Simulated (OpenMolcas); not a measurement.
# Ir³⁺ among point charges: CASSCF and CASPT2 levels and susceptibility, part 2 of 2

Aim: the splitting of the states of Ir³⁺ in the field of 6 point charges, its lowest levels with spin-orbit coupling and its magnetic susceptibility.

OpenMolcas 26.06; ANO-RCC-VTZP, DKH2, active space 6 electrons in 5 orbitals (5d), orbitals: per spin and parity. Surroundings: 6 point charges of -0.5 e arranged as a trigonal antiprism (D3d), 1.98 Å from the ion, with a polar angle of 55.8° against the regular 54.74°. The steps go on from the part before.

## (7) CASPT2: IPEA 0.25, imaginary shift 0.1 (closed shells correlated: 5s 5p)

a.inp

```
>>> COPY JOB001 $Project.JobIph
&CASPT2
Multistate=5 1 2 3 4 5
NoMult
Frozen=14 16
IPEA=0.25
Imaginary=0.1
MaxIter=60
WThr=0.0 0.3 0.05
PrWF=0.5
NoMix
>>> COPY JOB002 $Project.JobIph
&CASPT2
Multistate=45 1 2 3 4 5 6 7 8 9 10 11 12 13 14 15 16 17 18 19 20 21 22
23 24 25 26 27 28 29 30 31 32 33 34 35 36 37 38 39 40 41 42 43 44 45
NoMult
Frozen=14 16
IPEA=0.25
Imaginary=0.1
MaxIter=60
WThr=0.0 0.3 0.05
PrWF=0.5
NoMix
>>> COPY JOB003 $Project.JobIph
&CASPT2
Multistate=50 1 2 3 4 5 6 7 8 9 10 11 12 13 14 15 16 17 18 19 20 21 22
23 24 25 26 27 28 29 30 31 32 33 34 35 36 37 38 39 40 41 42 43 44 45 46
47 48 49 50
NoMult
Frozen=14 16
IPEA=0.25
Imaginary=0.1
MaxIter=60
WThr=0.0 0.3 0.05
PrWF=0.5
NoMix
```

The log of the run:

```text
Orbital specifications:
      -----------------------

      Symmetry species                           1   2
                                                ag  au
      Frozen orbitals                           14  16
      Inactive orbitals                          1   3
      Active orbitals                            5   0
      Secondary orbitals                        22  23
      Deleted orbitals                           0   0
      Number of basis functions                 42  42
Type of calculation                        SS-CASPT2
      Fock operator                              state-specific
      IPEA shift                                 0.25
      Real shift                                 0.00
      Imaginary shift                            0.10
      The input orbitals will be transformed to quasi-canonical
Reference energy:      -17811.1934434731
      E2 (Non-variational):      -0.3376642883
      Shift correction:          -0.0001317103
      E2 (Variational):          -0.3377959986
      Total energy:          -17811.5312394717
      Residual norm:              0.0000001234
      Reference weight:           0.94499
      Contributions to the CASPT2 correlation energy
      Active & Virtual Only:         -0.0964003542
      One Inactive Excited:          -0.1617987611
      Two Inactive Excited:          -0.0794651730
Reference energy:      -17811.1924249604
      E2 (Non-variational):      -0.3386316517
      Shift correction:          -0.0001426087
      E2 (Variational):          -0.3387742605
      Total energy:          -17811.5311992209
      Residual norm:              0.0000002104
      Reference weight:           0.94426
      Contributions to the CASPT2 correlation energy
      Active & Virtual Only:         -0.0968813182
      One Inactive Excited:          -0.1621738775
      Two Inactive Excited:          -0.0795764560
::    CASPT2 Root  1     Total energy: -17811.53123947
::    CASPT2 Root  2     Total energy: -17811.53119922
::    CASPT2 Root  3     Total energy: -17811.53113796
::    CASPT2 Root  4     Total energy: -17811.51636809
::    CASPT2 Root  5     Total energy: -17811.51631706
Orbital specifications:
      -----------------------

      Symmetry species                           1   2
                                                ag  au
      Frozen orbitals                           14  16
      Inactive orbitals                          1   3
      Active orbitals                            5   0
      Secondary orbitals                        22  23
      Deleted orbitals                           0   0
      Number of basis functions                 42  42
Type of calculation                        SS-CASPT2
      Fock operator                              state-specific
      IPEA shift                                 0.25
      Real shift                                 0.00
      Imaginary shift                            0.10
      The input orbitals will be transformed to quasi-canonical
Reference energy:      -17811.1183703889
      E2 (Non-variational):      -0.3437885556
      Shift correction:          -0.0001325307
      E2 (Variational):          -0.3439210863
      Total energy:          -17811.4622914753
      Residual norm:              0.0000008764
      Reference weight:           0.94382
      Contributions to the CASPT2 correlation energy
      Active & Virtual Only:         -0.1009898972
      One Inactive Excited:          -0.1636726232
      Two Inactive Excited:          -0.0791260353
Reference energy:      -17811.1183703868
      E2 (Non-variational):      -0.3437439602
      Shift correction:          -0.0001323650
      E2 (Variational):          -0.3438763252
      Total energy:          -17811.4622467120
      Residual norm:              0.0000008788
      Reference weight:           0.94385
      Contributions to the CASPT2 correlation energy
      Active & Virtual Only:         -0.1009721215
      One Inactive Excited:          -0.1636496791
      Two Inactive Excited:          -0.0791221596
::    CASPT2 Root  1     Total energy: -17811.46229148
::    CASPT2 Root  2     Total energy: -17811.46224671
::    CASPT2 Root  3     Total energy: -17811.46268054
::    CASPT2 Root  4     Total energy: -17811.45707391
::    CASPT2 Root  5     Total energy: -17811.45715708
::    CASPT2 Root  6     Total energy: -17811.45645377
::    CASPT2 Root  7     Total energy: -17811.45372270
::    CASPT2 Root  8     Total energy: -17811.45337354
::    CASPT2 Root  9     Total energy: -17811.45275658
::    CASPT2 Root 10     Total energy: -17811.44779222
::    CASPT2 Root 11     Total energy: -17811.44768338
::    CASPT2 Root 12     Total energy: -17811.44788047
::    CASPT2 Root 13     Total energy: -17811.44621274
::    CASPT2 Root 14     Total energy: -17811.44616976
::    CASPT2 Root 15     Total energy: -17811.44678188
::    CASPT2 Root 16     Total energy: -17811.44667070
::    CASPT2 Root 17     Total energy: -17811.44547716
::    CASPT2 Root 18     Total energy: -17811.43817283
::    CASPT2 Root 19     Total energy: -17811.43720562
::    CASPT2 Root 20     Total energy: -17811.43721516
::    CASPT2 Root 21     Total energy: -17811.43742163
::    CASPT2 Root 22     Total energy: -17811.43868067
::    CASPT2 Root 23     Total energy: -17811.43822945
::    CASPT2 Root 24     Total energy: -17811.43917710
::    CASPT2 Root 25     Total energy: -17811.43489755
::    CASPT2 Root 26     Total energy: -17811.43505135
::    CASPT2 Root 27     Total energy: -17811.42897553
::    CASPT2 Root 28     Total energy: -17811.42335749
::    CASPT2 Root 29     Total energy: -17811.42326232
::    CASPT2 Root 30     Total energy: -17811.42291182
Orbital specifications:
      -----------------------

      Symmetry species                           1   2
                                                ag  au
      Frozen orbitals                           14  16
      Inactive orbitals                          1   3
      Active orbitals                            5   0
      Secondary orbitals                        22  23
      Deleted orbitals                           0   0
      Number of basis functions                 42  42
Type of calculation                        SS-CASPT2
      Fock operator                              state-specific
      IPEA shift                                 0.25
      Real shift                                 0.00
      Imaginary shift                            0.10
      The input orbitals will be transformed to quasi-canonical
Reference energy:      -17811.0896340569
      E2 (Non-variational):      -0.3442280911
      Shift correction:          -0.0001325911
      E2 (Variational):          -0.3443606822
      Total energy:          -17811.4339947390
      Residual norm:              0.0000003255
      Reference weight:           0.94393
      Contributions to the CASPT2 correlation energy
      Active & Virtual Only:         -0.1036039087
      One Inactive Excited:          -0.1612996431
      Two Inactive Excited:          -0.0793245393
Reference energy:      -17811.0806272397
      E2 (Non-variational):      -0.3487105005
      Shift correction:          -0.0001438695
      E2 (Variational):          -0.3488543700
      Total energy:          -17811.4294816097
      Residual norm:              0.0000007688
      Reference weight:           0.94206
      Contributions to the CASPT2 correlation energy
      Active & Virtual Only:         -0.1038958419
      One Inactive Excited:          -0.1670547658
      Two Inactive Excited:          -0.0777598928
::    CASPT2 Root  1     Total energy: -17811.43399474
::    CASPT2 Root  2     Total energy: -17811.42948161
::    CASPT2 Root  3     Total energy: -17811.42846592
::    CASPT2 Root  4     Total energy: -17811.42822129
::    CASPT2 Root  5     Total energy: -17811.42008958
::    CASPT2 Root  6     Total energy: -17811.42002795
::    CASPT2 Root  7     Total energy: -17811.42000969
::    CASPT2 Root  8     Total energy: -17811.41558427
::    CASPT2 Root  9     Total energy: -17811.41580775
::    CASPT2 Root 10     Total energy: -17811.41487771
::    CASPT2 Root 11     Total energy: -17811.40931943
::    CASPT2 Root 12     Total energy: -17811.40970405
::    CASPT2 Root 13     Total energy: -17811.40953238
::    CASPT2 Root 14     Total energy: -17811.40960645
::    CASPT2 Root 15     Total energy: -17811.41023723
::    CASPT2 Root 16     Total energy: -17811.41080547
::    CASPT2 Root 17     Total energy: -17811.41105653
::    CASPT2 Root 18     Total energy: -17811.40202026
::    CASPT2 Root 19     Total energy: -17811.40116054
::    CASPT2 Root 20     Total energy: -17811.40051644
::    CASPT2 Root 21     Total energy: -17811.40005316
::    CASPT2 Root 22     Total energy: -17811.39973821
::    CASPT2 Root 23     Total energy: -17811.39400086
::    CASPT2 Root 24     Total energy: -17811.39348609
::    CASPT2 Root 25     Total energy: -17811.39218810
::    CASPT2 Root 26     Total energy: -17811.39393969
::    CASPT2 Root 27     Total energy: -17811.37886697
::    CASPT2 Root 28     Total energy: -17811.37912252
::    CASPT2 Root 29     Total energy: -17811.37606837
::    CASPT2 Root 30     Total energy: -17811.37165680
```

Time for this run: 18 s (1 thread, shared host).

SS-CASPT2: lowest energy less the reference's lowest, -0.3378 hartree; reference weights 0.925 to 0.945.

Spin-free states, with their symmetry labels:

```csv
state,degeneracy,E (cm-1),free-ion L (%)
5A1,1,0,D (100)
5E,2,16,D (100)
5E,2,3269,D (100)
3A2,1,15047,H (71)
3E,2,15137,H (72)
3E,2,16268,H (85)
3A1,1,16414,H (85)
3E,2,17051,H (67)
3A2,1,17225,H (68)
3A1,1,18295,G (68)
3E,2,18326,H (89)
3E,2,18548,G (61)
3E,2,18666,P (59)
3A2,1,18823,P (65)
3A1,1,20205,F (66)
3E,2,20364,F (62)
3A2,1,20426,F (40)
3A2,1,20591,F (99)
3E,2,20637,F (43)
3E,2,21128,G (88)
1A1,1,21343,I (53)
1A2,1,22333,I (73)
3A1,1,22444,G (100)
1E,2,22583,I (70)
```

With spin-orbit coupling:

```tsv
E (cm-1)	Degeneracy	Label	2S+1	g
0	1	A1	5	
58	2	E	5	0.00 0.00 4.67
290	2	E	5	0.00 0.00 1.46
500	1	A2	5	
510	2	E	5	0.00 0.00 5.32
650	1	A1	5	
5210	2	E	5	0.00 0.00 3.25
5250	1	A1	5	
5610	1	A2	5	
5710	2	E	5	0.00 0.00 3.51
7100	2	E	5	0.00 0.00 0.90
7780	2	E	5	0.00 0.00 0.46
7840	1	A1	5	
8440	1	A2	5	
9920	2	E	5	0.00 0.00 2.66
10050	1	A2	5	
10210	1	A1	5	
14400	1	A1	3	
15240	2	E	3	0.00 0.00 0.83
15300	1	A2	3	
15500	2	E	3	0.00 0.00 0.19
17250	1	A1	3	
17310	2	E	3	0.00 0.00 5.24
18770	2	E	3	0.00 0.00 2.20
```

Powder χT (cm³ K/mol): 0.22 at 2 K, 0.54 at 5 K, 1.08 at 10 K, 2.10 at 20 K, 3.57 at 50 K, 4.17 at 100 K, 4.46 at 150 K, 4.65 at 200 K, 4.78 at 250 K, 4.87 at 300 K.

## (8) The methods side by side

A. CASSCF
B. SS-CASPT2, IPEA 0.25, imaginary shift 0.1 (closed shells correlated: 5s 5p)

```
method  ground state  first state of that spin (cm-1)  first gap with spin-orbit (cm-1)  χT at 300 K
     A           5A1                         5E 223.5                              77.4         4.91
     B           5A1                         5E 15.56                              58.0         4.87
```

## (9) Summary of results

What follows sums up all 2 parts.

| quantity | value |
| --- | --- |
| method | SS-CASPT2, IPEA 0.25, imaginary shift 0.1 (closed shells correlated: 5s 5p) |
| spin-free ground state | 5A1, 1-fold in its orbital part |
| first state of the same spin within the active space | 5E at 15.6 cm⁻¹ |
| lowest level | 1-fold A1 |
| next level | 58.0 cm⁻¹ |
| χT at 300 K | 4.87 cm³ K/mol |
| effective moment at 300 K | 6.24 μB |

Cost by method:

| method | time of its own steps | time with the reference |
| --- | --- | --- |
| A. CASSCF | 27 s | 27 s |
| B. SS-CASPT2, IPEA 0.25, imaginary shift 0.1, +5s 5p | 18 s | 44 s |

Times are of one thread on a shared host.

In words: The spin-free ground state (5A1) comes to 100 % from free-ion D terms and keeps the highest spin of the shell. χT at 300 K is 4.87, against 3.01 cm³ K/mol for the spin alone, so orbital moment adds to it. An active space of the d shell alone favours high spin; real ions in strong fields can be low spin. CASPT2 does not keep the components of a term degenerate, and the means are used. The field of point charges can differ much from that of real complexes. With metal d orbitals alone active, the gaps between spin states are rough; where two lie within a few thousand cm-1, their order is open. Point charges carry no covalency, so the field is a model and not that of real ligands.

Cost: of two timed runs behind this, the shorter took 18 s of wall time and the longer 27 s, on one thread (processor not recorded). Launch command: `OMP_NUM_THREADS=1 MOLCAS_MEM=1689 MOLCAS_PROJECT=a pymolcas a.inp > a.log`.
